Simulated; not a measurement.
# Ti (100): what the settings of a slab run do

Aim: change the settings of a slab run of Ti (100), some on purpose to poor values, and see what happens to convergence, surface energy and work function.

Method: DFT PBE, scalar-relativistic, plane waves, PAW.

1 further run of the same task is left out (set aside as unsound or not needed). Runs told in other sessions of the task aren't counted.

### Step 1. The system as given

Symmetry: Pmma, No. 51, orthorhombic system. The conventional cell has a = 4.651 Å, b = 2.938 Å, c = 26.876 Å, α = 90.00°, β = 90.00°, γ = 90.00°. Ti (site symmetry mm2) has 6 Ti at 2.88 to 2.94 Å in its first shell of neighbours. Ti (site symmetry mm2) has 10 Ti at 2.88 to 2.94 Å in its first shell of neighbours. Ti (site symmetry mm2) is surrounded by 12 Ti at 2.88 to 2.94 Å.

As a file:

```cif
data_structure
_symmetry_space_group_name_H-M 'P 1'
_symmetry_Int_Tables_number 1
_cell_length_a 2.9385
_cell_length_b 4.6506
_cell_length_c 26.8756
_cell_angle_alpha 90.000
_cell_angle_beta 90.000
_cell_angle_gamma 90.000
_cell_volume 367.27
loop_
_atom_site_label
_atom_site_type_symbol
_atom_site_fract_x
_atom_site_fract_y
_atom_site_fract_z
_atom_site_occupancy
Ti1 Ti 0.00000 0.25000 0.27906 1
Ti2 Ti 0.00000 0.75000 0.34219 1
Ti3 Ti 0.50000 0.25000 0.37375 1
Ti4 Ti 0.50000 0.75000 0.43688 1
Ti5 Ti 0.00000 0.25000 0.46844 1
Ti6 Ti 0.00000 0.75000 0.53156 1
Ti7 Ti 0.50000 0.25000 0.56312 1
Ti8 Ti 0.50000 0.75000 0.62625 1
Ti9 Ti 0.00000 0.25000 0.65781 1
Ti10 Ti 0.00000 0.75000 0.72094 1
```

It is a (100) slab, 11.9 Å thick as cut, with 15 Å of vacuum; its outer planes are Ti (top) and Ti (bottom), with the atoms at the bulk's places. The base run, made before with the input below, converged in 10 cycles: energy -24992.4804 eV, largest force 1.162 eV/Å, work function 3.33 eV.

File input.yaml:

```yaml
crystal:
  lattice:
    - [2.9384580613, 0.0, 0.0]
    - [0.0, 4.6506340141, 0.0]
    - [0.0, 0.0, 26.8756368689]
  atoms:
    - { symbol: Ti, position: [0.0, 0.25, 0.2790631544] }
    - { symbol: Ti, position: [0.0, 0.75, 0.3421879674] }
    - { symbol: Ti, position: [0.5, 0.25, 0.3737503739] }
    - { symbol: Ti, position: [0.5, 0.75, 0.436875187] }
    - { symbol: Ti, position: [0.0, 0.25, 0.4684375935] }
    - { symbol: Ti, position: [0.0, 0.75, 0.5315624065] }
    - { symbol: Ti, position: [0.5, 0.25, 0.563124813] }
    - { symbol: Ti, position: [0.5, 0.75, 0.6262496261] }
    - { symbol: Ti, position: [0.0, 0.25, 0.6578120326] }
    - { symbol: Ti, position: [0.0, 0.75, 0.7209368456] }
basis:
  ecutwfc: 420
kpoints:
  mp_grid: { grid: [12, 8, 1] }
hamiltonian:
  xc: pbe
scf:
  occupations: { method: gaussian, width: 0.1 }
output:
  forces: true
  stress: true
  eigenvalues: true
  write_density: true
  write_potential: true
  elf: true
  volumetric_format: npy
efield:
  axis: 3
  dipole_correction: true
  ramp_width: 0.04
```

### Step 2. Setting: vacuum of 5 Å

The cell repeats along c, and a dipole correction in the vacuum removes the field between the copies.

File input.yaml:

```yaml
crystal:
  lattice:
    - [2.9384580613, 0.0, 0.0]
    - [0.0, 4.6506340141, 0.0]
    - [0.0, 0.0, 16.8756368689]
  atoms:
    - { symbol: Ti, position: [0.0, 0.25, 0.1481425572] }
    - { symbol: Ti, position: [0.0, 0.75, 0.2486732551] }
    - { symbol: Ti, position: [0.5, 0.25, 0.2989386041] }
    - { symbol: Ti, position: [0.5, 0.75, 0.3994693021] }
    - { symbol: Ti, position: [0.0, 0.25, 0.449734651] }
    - { symbol: Ti, position: [0.0, 0.75, 0.550265349] }
    - { symbol: Ti, position: [0.5, 0.25, 0.6005306979] }
    - { symbol: Ti, position: [0.5, 0.75, 0.7010613959] }
    - { symbol: Ti, position: [0.0, 0.25, 0.7513267449] }
    - { symbol: Ti, position: [0.0, 0.75, 0.8518574428] }
basis:
  ecutwfc: 420
kpoints:
  mp_grid: { grid: [12, 8, 1] }
hamiltonian:
  xc: pbe
scf:
  occupations: { method: gaussian, width: 0.1 }
output:
  forces: true
  stress: true
  eigenvalues: true
efield:
  axis: 3
  dipole_correction: true
  ramp_width: 0.04
```

Run with:

```console
dft run input.yaml --threads 1 --pin off --max-ram 2560MiB --backend cpu --events-out ev --progress --plain --runs-dir out
```

Log, cut to the lines that bear on the results:

```text
[...]
SCF converged after 10 iterations
Free energy (F): -24992.652193 eV
[...]
E sigma→0 (E₀):  -24992.617680 eV
Entropy (-TS):   -0.069026 eV (-6.903 meV/atom)
Fermi energy:    9.303834 eV
Dipole field:    D = -0.000002 V/Å  (p = -0.000002 e·Å, saw-weighted, corrected)
Work function:   Φ+ = 2.3468 eV (in doubt: plateau slope 6.9e0 eV/Å)   Φ− = 2.7129 eV (in doubt: plateau slope 4.8e0 eV/Å)
Levels:          The Fermi level and band energies are counted from a zero that moves with the ramp; work functions are not
Vacuum region:   at the solve's end the planar-averaged density reaches 3.43e-2 e/Å³ inside the ramp window [0.9207, 0.0793] (bound 1e-5 e/Å³)
[...]
--- Forces (eV/Å), atoms counted from 1 ---
  atom   1  Ti    -0.00000000     0.00000000     0.91733962
  atom   2  Ti     0.00000000    -0.00000000    -0.15386392
  atom   3  Ti    -0.00000000     0.00000000    -0.80819924
  atom   4  Ti    -0.00000000     0.00000000    -0.24658648
  atom   5  Ti     0.00000000     0.00000000     0.03320510
  atom   6  Ti    -0.00000000    -0.00000000    -0.03320510
  atom   7  Ti     0.00000000    -0.00000000     0.24658665
  atom   8  Ti     0.00000000     0.00000000     0.80819987
[...]
--- Stress (GPa, compression-positive) ---
       -4.527338       0.000000      -0.000000
        0.000000      -2.372034       0.000000
       -0.000000       0.000000      -4.685370
  P = ⅓ Tr σ = -3.8616 GPa (-38.616 kbar)
--- Band table (eV; the first three rows and the last of 35) ---
[...]
```

It took 71 s on 1 thread of Intel Xeon at 2.70GHz, shared host; peak memory 0.69 GiB.

Read from this run: work function 2.35 eV (top face), 2.71 eV (bottom face). The log marks the vacuum level as in doubt, so these levels are not sound.

### Step 3. Setting: cutoff 700 eV

File input.yaml:

```yaml
crystal:
  lattice:
    - [2.9384580613, 0.0, 0.0]
    - [0.0, 4.6506340141, 0.0]
    - [0.0, 0.0, 26.8756368689]
  atoms:
    - { symbol: Ti, position: [0.0, 0.25, 0.2790631544] }
    - { symbol: Ti, position: [0.0, 0.75, 0.3421879674] }
    - { symbol: Ti, position: [0.5, 0.25, 0.3737503739] }
    - { symbol: Ti, position: [0.5, 0.75, 0.436875187] }
    - { symbol: Ti, position: [0.0, 0.25, 0.4684375935] }
    - { symbol: Ti, position: [0.0, 0.75, 0.5315624065] }
    - { symbol: Ti, position: [0.5, 0.25, 0.563124813] }
    - { symbol: Ti, position: [0.5, 0.75, 0.6262496261] }
    - { symbol: Ti, position: [0.0, 0.25, 0.6578120326] }
    - { symbol: Ti, position: [0.0, 0.75, 0.7209368456] }
basis:
  ecutwfc: 700
kpoints:
  mp_grid: { grid: [12, 8, 1] }
hamiltonian:
  xc: pbe
scf:
  occupations: { method: gaussian, width: 0.1 }
output:
  forces: true
  stress: true
  eigenvalues: true
efield:
  axis: 3
  dipole_correction: true
  ramp_width: 0.04
```

Run with:

```console
dft run input.yaml --threads 1 --pin off --max-ram 2560MiB --backend cpu --events-out ev --progress --plain --runs-dir out
```

Log, cut to the lines that bear on the results:

```text
[...]
SCF converged after 10 iterations
Free energy (F): -24992.525253 eV
[...]
E sigma→0 (E₀):  -24992.494606 eV
Entropy (-TS):   -0.061294 eV (-6.129 meV/atom)
Fermi energy:    4.648778 eV
Dipole field:    D = -0.000002 V/Å  (p = -0.000004 e·Å, saw-weighted, corrected)
Work function:   Φ+ = 3.3256 eV   Φ− = 3.3255 eV
Levels:          The Fermi level and band energies are counted from a zero that moves with the ramp; work functions are not
[...]
--- Forces (eV/Å), atoms counted from 1 ---
  atom   1  Ti    -0.00000000    -0.00000000     1.16182272
  atom   2  Ti     0.00000000     0.00000000    -0.16907721
  atom   3  Ti     0.00000000     0.00000000    -0.82368492
  atom   4  Ti     0.00000000     0.00000000    -0.25512905
  atom   5  Ti    -0.00000000     0.00000000     0.03604403
  atom   6  Ti     0.00000000    -0.00000000    -0.03604393
  atom   7  Ti    -0.00000000    -0.00000000     0.25512676
  atom   8  Ti    -0.00000000    -0.00000000     0.82368515
[...]
--- Stress (GPa, compression-positive) ---
       -2.894494       0.000000       0.000000
        0.000000      -1.457906      -0.000000
        0.000000      -0.000000      -2.603971
  P = ⅓ Tr σ = -2.3188 GPa (-23.188 kbar)
--- Band table (eV; the first three rows and the last of 35) ---
[...]
```

Run time: 3.9 min. Hardware: 1 thread of Intel Xeon at 2.70GHz, shared host; peak memory 1.6 GiB.

This gives work function 3.33 eV.

### Step 4. Setting: cutoff 550 eV

Edit input.yaml of step 3 so:

```diff
@@ -17,3 +17,3 @@
 basis:
-  ecutwfc: 700
+  ecutwfc: 550
 kpoints:
```

Run with:

```console
dft run input.yaml --threads 1 --pin off --max-ram 2560MiB --backend cpu --events-out ev --progress --plain --runs-dir out
```

Log, cut to the lines that bear on the results:

```text
Warning: RAYON_NUM_THREADS=1 ignored (pool sized by the plan → 1); use --threads N
[...]
Pseudopotentials: kind: paw
Pseudopotential: Ti, paw, valence charge 12, recommended cutoff 420 eV (normal), Ti.paw
Functional definition: PBE
[...]
Crystal: 10 atoms, lattice volume = 367.274 Å³
Basis set: ecut = 550 eV, 10805 PW (Γ), exchange–correlation on 48×72×432 points (8 copies of the dense FFT grid, shifted against one another)
Bands: 72, of which v1, the nominal top of the filled ones, is band 60 counted from 1 (59 counted from 0)
Symmetry: 4 space group operations
k-points: 35 of 96
[...]
SCF iter   1: F=—  HF=-24992.557442 eV  |F-HF|=—  |Δ(HF+E_count)|=         —  Δρ=7.79e-3  dr2=2.76e0  ethr=1.77e-3  p=0.000 e·Å  D=1.30e-13 V/Å  ΔV_dip=-0.00 eV  dr2_dipole=3.54e-7  V_vac-E_F(+/−)=3.08/3.08 eV  ⟨swp⟩=10.0  Hψ=12056  notcnv=0
[...]
Fermi energy:    4.648849 eV
Dipole field:    D = -0.000002 V/Å  (p = -0.000003 e·Å, saw-weighted, corrected)
Work function:   Φ+ = 3.3257 eV   Φ− = 3.3256 eV
Levels:          The Fermi level and band energies are counted from a zero that moves with the ramp; work functions are not
[...]
--- Forces (eV/Å), atoms counted from 1 ---
  atom   1  Ti    -0.00000000    -0.00000000     1.16157533
  atom   2  Ti     0.00000000     0.00000000    -0.16923287
  atom   3  Ti     0.00000000    -0.00000000    -0.82372196
  atom   4  Ti     0.00000000     0.00000000    -0.25509925
  atom   5  Ti    -0.00000000     0.00000000     0.03605662
  atom   6  Ti     0.00000000    -0.00000000    -0.03605632
  atom   7  Ti    -0.00000000    -0.00000000     0.25509858
  atom   8  Ti    -0.00000000     0.00000000     0.82372218
[...]
--- Stress (GPa, compression-positive) ---
       -2.892489       0.000000       0.000000
        0.000000      -1.456694      -0.000000
        0.000000      -0.000000      -2.602098
  P = ⅓ Tr σ = -2.3171 GPa (-23.171 kbar)
--- Band table (eV; the first three rows and the last of 35) ---
[...]
```

Run time: 3.1 min. Hardware: 1 thread of Intel Xeon at 2.70GHz, shared host; peak memory 1.2 GiB.

From the log: work function 3.33 eV.

### Step 5. Try: k mesh 12×8×3

Edit input.yaml of step 4 so:

```diff
@@ -17,5 +17,5 @@
 basis:
-  ecutwfc: 550
+  ecutwfc: 420
 kpoints:
-  mp_grid: { grid: [12, 8, 1] }
+  mp_grid: { grid: [12, 8, 3] }
 hamiltonian:
```

Run with:

```console
dft run input.yaml --threads 1 --pin off --max-ram 2560MiB --backend cpu --events-out ev --progress --plain --runs-dir out
```

Log, cut to the lines that bear on the results:

```text
Warning: RAYON_NUM_THREADS=1 ignored (pool sized by the plan → 1); use --threads N
[...]
[... 3 set-up lines as earlier in the session ...]
[...]
Crystal: 10 atoms, lattice volume = 367.274 Å³
Basis set: ecut = 420 eV, 7183 PW (Γ), exchange–correlation on 40×64×360 points (8 copies of the dense FFT grid, shifted against one another)
Bands: 72, of which v1, the nominal top of the filled ones, is band 60 counted from 1 (59 counted from 0)
[... 1 set-up line as earlier in the session ...]
k-points: 70 of 288 (time reversal used)
[...]
SCF iter   1: F=—  HF=-24992.546403 eV  |F-HF|=—  |Δ(HF+E_count)|=         —  Δρ=7.73e-3  dr2=2.73e0  ethr=1.77e-3  p=0.000 e·Å  D=7.59e-14 V/Å  ΔV_dip=-0.00 eV  dr2_dipole=7.54e-8  V_vac-E_F(+/−)=3.08/3.08 eV  ⟨swp⟩=9.9  Hψ=24030  notcnv=0
[...]
Fermi energy:    4.649123 eV
Dipole field:    D = 0.000001 V/Å  (p = 0.000001 e·Å, saw-weighted, corrected)
Work function:   Φ+ = 3.3258 eV   Φ− = 3.3258 eV
Levels:          The Fermi level and band energies are counted from a zero that moves with the ramp; work functions are not
[...]
--- Forces (eV/Å), atoms counted from 1 ---
  atom   1  Ti    -0.00000000     0.00000000     1.16157173
  atom   2  Ti     0.00000000    -0.00000000    -0.16943891
  atom   3  Ti     0.00000000     0.00000000    -0.82366974
  atom   4  Ti     0.00000000    -0.00000000    -0.25508380
  atom   5  Ti    -0.00000000     0.00000000     0.03605465
  atom   6  Ti     0.00000000    -0.00000000    -0.03605461
  atom   7  Ti    -0.00000000     0.00000000     0.25508502
  atom   8  Ti    -0.00000000    -0.00000000     0.82366971
[...]
--- Stress (GPa, compression-positive) ---
       -2.891797       0.000000       0.000000
        0.000000      -1.456700      -0.000000
        0.000000      -0.000000      -2.601342
  P = ⅓ Tr σ = -2.3166 GPa (-23.166 kbar)
--- Band table (eV; the first three rows and the last of 70) ---
[...]
```

Wall time 3.2 min (1 thread of Intel Xeon at 2.70GHz, shared host); peak memory 1.3 GiB.

From the log: work function 3.33 eV.

### Step 6. Setting: dipole ramp at c = 0.671

Edit input.yaml of step 5 so:

```diff
@@ -19,3 +19,3 @@
 kpoints:
-  mp_grid: { grid: [12, 8, 3] }
+  mp_grid: { grid: [12, 8, 1] }
 hamiltonian:
@@ -24,2 +24,3 @@
   occupations: { method: gaussian, width: 0.1 }
+  max_iter: 59
 output:
@@ -32 +33,2 @@
   ramp_width: 0.04
+  ramp_position: 0.671
```

Run with:

```console
dft run input.yaml --threads 1 --pin off --max-ram 2560MiB --backend cpu --events-out ev --progress --plain --runs-dir out
```

Log:

```text
Warning: RAYON_NUM_THREADS=1 ignored (pool sized by the plan → 1); use --threads N
Engine: dft, x86_64-unknown-linux-gnu
[... 3 set-up lines as earlier in the session ...]
  parameter kappa = 0.804
  parameter beta = 0.06672455060314922
  exchange = pbe_x(kappa = kappa, mu = beta*pi^2/3)
  correlation = pbe_c(beta = beta)
Crystal: 10 atoms, lattice volume = 367.274 Å³
Basis set: ecut = 420 eV, 7183 PW (Γ), exchange–correlation on 40×64×360 points (8 copies of the dense FFT grid, shifted against one another)
Bands: 72, of which v1, the nominal top of the filled ones, is band 60 counted from 1 (59 counted from 0)
[... 1 set-up line as earlier in the session ...]
k-points: 35 of 96
Non-local potential: Ti, projectors of the file, l = 0: 3, l = 1: 2, l = 2: 3, l = 3: 1
PAW form: soft (Blöchl's): semilocal exchange-correlation on the pseudo side does not see the compensation charge
PAW one-centre angular grid: Ti, 590 points (default); XC on 64 Gauss nodes
Initial density: superposition of atomic densities (neutral atoms: chi_scale 0, normalization atom), corrected by the library's trained network
Initial wavefunctions: pseudopotential atomic-orbital guess
Functional: x = pbe(κ = 0.804, μ = 0.2195149727645171), c = pbe(β = 0.06672455060314922)
Error: efield: ion 9 (Ti) at fractional coordinate 0.7209 along the field axis lies inside the sawtooth ramp with 2 of the planes that the density is read on at each end, [0.6599, 0.7221] — the ramp must sit in vacuum (an ion there feels the fictitious reversed slope); set or move the ramp (efield.ramp_position / ramp_width) or move the geometry
```

Run time: 0.95 s. Hardware: 1 thread of Intel Xeon at 2.70GHz, shared host; peak memory 0.55 GiB.

The input was turned down before any cycle.

[end of part 1 of 2]
